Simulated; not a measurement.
**TiB: response to strain**

Aim: deform TiB (zz strain of -2 %) and compute stress, forces and field gradients with LAPW, PAW and all-electron datasets made for the crystal.

Program: an electronic-structure code. Level of theory: DFT LDA, scalar-relativistic. These are calculated values, not measurements.

**1. The structure to begin with**

It takes space group F-43m (No. 216, cubic). Conventional cell: a = 4.202 Å, b = 4.202 Å, c = 4.202 Å, α = 90.00°, β = 90.00°, γ = 90.00°. Ti (site symmetry -43m) has 4 B at 1.82 Å as nearest neighbours. Around B (site symmetry -43m) lie 4 Ti at 1.82 Å.

Coordinates:

```
Ti B
1.0
     0.00000    2.10100    2.10100
     2.10100    0.00000    2.10100
     2.10100    2.10100    0.00000
Ti B
1 1
Direct
  0.75000 0.75000 0.75000
  0.00000 0.00000 0.00000
```

Atoms are numbered in the order of the input: Ti1, B2.

**2. After the deformation**

Space group F-43m before, I-4m2 after.

**3. All-electron LAPW**

File input.yaml:

```yaml
crystal:
  lattice:
    - [0.0, 2.101, 2.05898]
    - [2.101, 0.0, 2.05898]
    - [2.101, 2.101, 0.0]
  atoms:
    - { symbol: Ti, position: [0.75, 0.75, 0.75] }
    - { symbol: B, position: [0.0, 0.0, 0.0] }
kpoints:
  mp_grid: { grid: [13, 13, 13] }
  band_path:
    path:
      - [0.0, 0.0, 0.0]
      - [0.0, 0.5, 0.5]
      - [0.25, 0.75, 0.5]
      - [0.0, 0.5, 0.0]
      - [0.0, 0.0, 0.0]
      - [0.5, 0.5, 0.0]
      - [0.3801541025, 0.6198458975, 0.0]
      - [-0.3801541025, 0.3801541025, 0.0]
      - [0.0, 0.0, 0.0]
    npoints: 5
scf:
  occupations: { method: fermi_dirac, width: 0.05 }
hamiltonian:
  xc: lda
  pseudopotentials: { kind: all_electron, lapw: { basis_error: 0.00025 } }
output:
  forces: true
  stress: true
  eigenvalues: true
```

Run with:

```console
$ dft run input.yaml --threads 1 --pin off --max-ram 3072MiB --backend cpu --events-out ev --progress --plain --runs-dir out
```

Output, cut to the lines that bear on the results:

```text
LAPW: plane waves up to 11.259 Å⁻¹, error target 2.5e-4 eV per atom; small_component_spin mean_spin; B in spheres of 0.771 Å, 5 of its electrons in bands, Dirac shells []; Ti in spheres of 1.036 Å, 20 of its electrons in bands, Dirac shells []
[...]
Pseudopotentials: kind: all_electron
Pseudopotential: Ti, LAPW, valence charge 20, Koelling and Harmon's equation, gaussian nucleus
Pseudopotential: B, LAPW, valence charge 5, Koelling and Harmon's equation, gaussian nucleus
Functional definition: SPW92
[...]
Crystal: 2 atoms, lattice volume = 18.178 Å³
Basis set: ecut = 482.96448715167435 eV, 443 PW (Γ), exchange–correlation at level 2
Bands: 17, of which v1, the nominal top of the filled ones, is band 13 counted from 1 (12 counted from 0)
Symmetry: 8 space group operations
Space group: I-4m2 (ITA 119), of the structure as read, at distance tolerance 2.6e-5 Å
k-points: 196 of 2197 (time reversal used)
[...]
SCF iter   1: F=—  HF=-23851.419093 eV  |F-HF|=—  |Δ(HF+E_count)|=         —  Δρ=1.41e-1  dr2=4.10e0  ethr=1.64e-2  ⟨swp⟩=2.0  Hψ=22328  notcnv=0
[...]
the basis was enlarged: its passes take 405.1 KiB over the memory plan, 1 of 1 planned eigensolver slots
[...]
SCF iter   7: F=-23849.915635 eV  HF=-23849.915635 eV  |F-HF|=2.35e-9  |Δ(HF+E_count)|=   1.05e-7  Δρ=8.16e-6  dr2=6.82e-9  ethr=3.64e-9  ⟨swp⟩=2.0  Hψ=9341  notcnv=0
[...]
NSCF: frozen V_eff on 41 k-points
SCF converged after 7 iterations
Free energy (F): -23849.915635 eV
[...]
E sigma→0 (E₀):  -23849.911973 eV
Entropy (-TS):   -0.007323 eV (-3.662 meV/atom)
Fermi energy:    15.849822 eV
[...]
--- Forces (eV/Å), atoms counted from 1 ---
  atom   1  Ti    -0.00000000    -0.00000000    -0.00000000
  atom   2  B      0.00000000     0.00000000     0.00000000
[...]
--- Stress (GPa, compression-positive) ---
      115.751522       0.000000      -0.000000
        0.000000     115.751522       0.000000
       -0.000000       0.000000     110.943861
  P = ⅓ Tr σ = 114.1490 GPa (1141.490 kbar)
--- Band table (eV; the first three rows and the last of 196) ---
  k-point 0: bands = ["-510.5429", "-419.0170", "-419.0147", "-419.0147", "-152.9835", "-38.3266", "-14.7497", "-14.7497", "-14.7296", "7.0804", "13.8569", "13.8569", "13.9286", "19.0319", "19.2676", "28.4615", "28.7041"]
[...]
```

It took 41 s on 1 thread of Intel Xeon Platinum 8375C at 2.90GHz (Ice Lake), shared host; peak memory 0.58 GiB.

This run gives: pressure 114.15 GPa; no gap.

**4. Frozen-core PAW**

File input.yaml:

```yaml
crystal:
  lattice:
    - [0.0, 2.101, 2.05898]
    - [2.101, 0.0, 2.05898]
    - [2.101, 2.101, 0.0]
  atoms:
    - { symbol: Ti, position: [0.75, 0.75, 0.75] }
    - { symbol: B, position: [0.0, 0.0, 0.0] }
kpoints:
  mp_grid: { grid: [13, 13, 13] }
scf:
  occupations: { method: fermi_dirac, width: 0.05 }
hamiltonian:
  xc: lda
  pseudopotentials: { kind: paw }
output:
  forces: true
  stress: true
  eigenvalues: true
  efg: { contact_densities: true }
  write_density: true
  write_potential: true
  elf: true
  volumetric_format: npy
```

Run with:

```console
$ dft run input.yaml --threads 1 --pin off --max-ram 3072MiB --backend cpu --events-out ev --progress --plain --runs-dir out
```

Output, cut to the lines that bear on the results:

```text
[...]
Pseudopotentials: kind: paw
Pseudopotential: Ti, paw, valence charge 12, recommended cutoff 420 eV (normal)
Pseudopotential: B, paw, valence charge 3, recommended cutoff 420 eV (normal)
[... 1 set-up line as earlier in the session ...]
[...]
Crystal: 2 atoms, lattice volume = 18.178 Å³
Basis set: ecut = 420 eV, 339 PW (Γ)
Bands: 12, of which v1, the nominal top of the filled ones, is band 8 counted from 1 (7 counted from 0)
[... 2 set-up lines as earlier in the session ...]
k-points: 196 of 2197 (time reversal used)
[...]
SCF iter   1: F=—  HF=-2595.854080 eV  |F-HF|=—  |Δ(HF+E_count)|=         —  Δρ=1.11e-2  dr2=2.10e-2  ethr=1.77e-3  ⟨swp⟩=4.8  Hψ=11618  notcnv=0
[...]
Fermi energy:    15.310990 eV
[...]
--- Forces (eV/Å), atoms counted from 1 ---
  atom   1  Ti    -0.00000000     0.00000000     0.00000000
  atom   2  B      0.00000000     0.00000000     0.00000000
[...]
--- Stress (GPa, compression-positive) ---
      115.446685       0.000000      -0.000000
        0.000000     115.446685      -0.000000
       -0.000000      -0.000000     110.646950
  P = ⅓ Tr σ = 113.8468 GPa (1138.468 kbar)
--- PAW observables at the nuclei: V_zz in 10²¹ V/m², potentials from the cell's mean, atoms counted from 1 ---
  atom   1  Ti V_zz =    +0.386704   η = 0.0000   by run symmetry: allowed
            electrostatic potential = -2536.228943 V   contact ρ = 56427.655071 e/Å³
  atom   2  B  V_zz =    +0.001008   η = 0.0000   by run symmetry: allowed
            electrostatic potential = -335.560106 V   contact ρ = 480.945460 e/Å³
--- Band table (eV; the first three rows and the last of 196) ---
  k-point 0: bands = ["-38.8768", "-15.2949", "-15.2949", "-15.2747", "6.5431", "13.3197", "13.3197", "13.3912", "18.4919", "18.7275", "27.9183", "28.1650"]
[...]
```

Run time: 5.1 s. Hardware: 1 thread of Intel Xeon Platinum 8375C at 2.90GHz (Ice Lake), shared host; peak memory 0.43 GiB.

Read from it: pressure 113.85 GPa; no gap; Vzz Ti1 0.39 (η = 0.00), B2 0 (by symmetry or below 0.004) (10²¹ V/m²).

The fields are shown in the conventional cell of this run's space group, carried over from its grid by interpolation.

Density in a lattice plane of the grid's cell (edges 2.97 and 4.12 Å, at 0.000 of the third edge), which holds Ti and B.

Values in e/Å³, 12 rows by 8 columns:
```
 0.77  0.85  0.55  0.28  0.19  0.28  0.55  0.85
 0.74  0.62  0.37  0.20  0.15  0.20  0.37  0.62
 0.40  0.34  0.23  0.16  0.14  0.16  0.23  0.34
 0.22  0.20  0.17  0.16  0.15  0.16  0.17  0.20
 0.15  0.16  0.17  0.18  0.19  0.18  0.17  0.16
 0.14  0.15  0.20  0.28  0.32  0.28  0.20  0.15
 0.15  0.18  0.39  1.44  2.36  1.44  0.39  0.18
 0.22  0.27  1.05  5.40  7.96  5.40  1.05  0.27
 0.40  0.45  1.70  7.86 10.26  7.86  1.70  0.45
 0.74  0.73  1.29  5.27  7.96  5.27  1.29  0.73
 0.77  0.91  0.87  1.53  2.36  1.53  0.87  0.91
 0.32  0.84  0.71  0.42  0.32  0.42  0.71  0.84
```
Columns run along the first of these edges and rows up along the second, over one cell in 8 and 12 even steps from the bottom left corner. Atoms in the plane (fractional): Ti at (0.50, 0.25), B at (0.00, 0.00).

ELF in the same plane.

Ten even steps from ' ' (0.01) to '@' (0.78):
```
    --##@@@@**--......--**@@@@##--  
==++##@@@@@@##++::..::++##@@@@@@##++
%%@@@@@@@@%%##==--::--==##%%@@@@@@@@
@@@@@@@@%%##++--::::::--++##%%@@@@@@
%%%%##**++==--::::::::::--==++**##%%
++++====----::::::::::::::----====++
--------::::::::::::::::::::::------
::::::::::::::::::::::::::::::::::::
::::::::::::..............::::::::::
::::::::......          ......::::::
::::::........::::::::::........::::
::::......--++**********++--......::
--::....--**%%%%##**##%%%%**--....::
++==::::==##%%**--..--**%%##==::::==
%%##==--==**##==      ==##**==--==##
@@@@**====****++::..::++****====**@@
%%%%%%**++++**##******##**++++**%%%%
==++**##++====++******++====++##**++
    --**##++--::::::::::--++##**--  
    ::**%%##==::..  ..::==##%%**::  
```
Columns run along the first of these edges and rows up along the second, over one cell in 18 and 20 even steps from the bottom left corner. Atoms in the plane (fractional): Ti at (0.50, 0.25), B at (0.00, 0.00).

Both are smooth fields of the valence electrons: close to the nuclei they are not physical.

Outside the cores ELF peaks at 0.79 beside B, off the lines to its neighbours, 0.8 Å from B.

**5. All-electron PAW on datasets made for the crystal**

input.yaml: that of step 4 with these lines changed.

```diff
@@ -14,3 +14,3 @@
   xc: lda
-  pseudopotentials: { kind: paw }
+  pseudopotentials: { kind: all_electron, datasets: crystal }
 output:
@@ -20,5 +20 @@
   efg: { contact_densities: true }
-  write_density: true
-  write_potential: true
-  elf: true
-  volumetric_format: npy
```

Run with:

```console
$ dft run input.yaml --threads 1 --pin off --max-ram 3072MiB --backend cpu --events-out ev --progress --plain --runs-dir out
```

Output, cut to the lines that bear on the results:

```text
[...]
[... 1 set-up line as earlier in the session ...]
Pseudopotential: Ti, paw, valence charge 12, recommended cutoff 440 eV (normal), Koelling and Harmon's equation, gaussian nucleus
Pseudopotential: B, paw, valence charge 5, recommended cutoff 440 eV (normal), Koelling and Harmon's equation, gaussian nucleus
[... 1 set-up line as earlier in the session ...]
[...]
Crystal: 2 atoms, lattice volume = 18.178 Å³
Basis set: ecut = 440 eV, 363 PW (Γ)
Bands: 12, of which v1, the nominal top of the filled ones, is band 8 counted from 1 (7 counted from 0)
[... 2 set-up lines as earlier in the session ...]
k-points: 196 of 2197 (time reversal used)
[...]
SCF iter   1: F=—  HF=-23851.381341 eV  |F-HF|=—  |Δ(HF+E_count)|=         —  Δρ=1.60e-1  dr2=5.19e0  ethr=3.40e-2  ⟨swp⟩=2.0  Hψ=12421  notcnv=0
[...]
  atom   1  Ti    -0.00000000     0.00000000     0.00000000
  atom   2  B      0.00000000     0.00000000     0.00000000
[...]
--- Stress (GPa, compression-positive) ---
      115.753889       0.000000      -0.000000
        0.000000     115.753889      -0.000000
       -0.000000      -0.000000     110.946894
  P = ⅓ Tr σ = 114.1516 GPa (1141.516 kbar)
  It holds what live shells' own plane waves past their cutoff add
--- PAW observables at the nuclei: V_zz in 10²¹ V/m², potentials from the cell's mean, atoms counted from 1 ---
  atom   1  Ti V_zz =    +0.385197   η = 0.0000   by run symmetry: allowed
            electrostatic potential = -2533.156526 V   contact ρ = 56473.994753 e/Å³
  atom   2  B  V_zz =    -0.001011   η = 0.0000   by run symmetry: allowed
            electrostatic potential = -333.252206 V   contact ρ = 480.984692 e/Å³
--- Band table (eV; the first three rows and the last of 196) ---
  k-point 0: bands = ["-38.3264", "-14.7496", "-14.7496", "-14.7295", "7.0804", "13.8569", "13.8569", "13.9286", "19.0319", "19.2676"]
[...]
```

Wall time 19 s (1 thread of Intel Xeon Platinum 8375C at 2.90GHz (Ice Lake), shared host); peak memory 0.66 GiB.

Result: pressure 114.15 GPa; no gap; Vzz Ti1 0.39 (η = 0.00), B2 0 (by symmetry or below 0.004) (10²¹ V/m²).

**6. Stress and forces compared**

Stress (GPa, compression positive):

| method | xx | yy | zz | yz | xz | xy |
| --- | --- | --- | --- | --- | --- | --- |
| LAPW | 115.75 | 115.75 | 110.94 | 0.00 | 0.00 | 0.00 |
| PAW | 115.45 | 115.45 | 110.65 | 0.00 | 0.00 | 0.00 |
| crystal datasets | 115.75 | 115.75 | 110.95 | 0.00 | 0.00 | 0.00 |

```
          method  pressure (GPa)  Vzz Ti1 (10²¹ V/m²)  SCF cycles, all passes
            LAPW          114.15                    –                       7
             PAW          113.85                 0.39                       6
crystal datasets          114.15                 0.39                       8
```

**7. What came out**

| quantity | value |
| --- | --- |
| pressure | LAPW 114.15, PAW 113.85, crystal datasets 114.15 GPa |
| largest shear or deviatoric stress (LAPW) | 3.21 GPa |

**Reading.** The largest part of the stress beyond the pressure is 3.21 GPa in size, in the zz component; the atoms are carried along and not relaxed. No run of the undeformed cell stands beside it, so the pressure holds what the given cell had before the change. PAW: stress within 0.30 GPa of LAPW. Crystal datasets: stress within 0.01 GPa of LAPW.
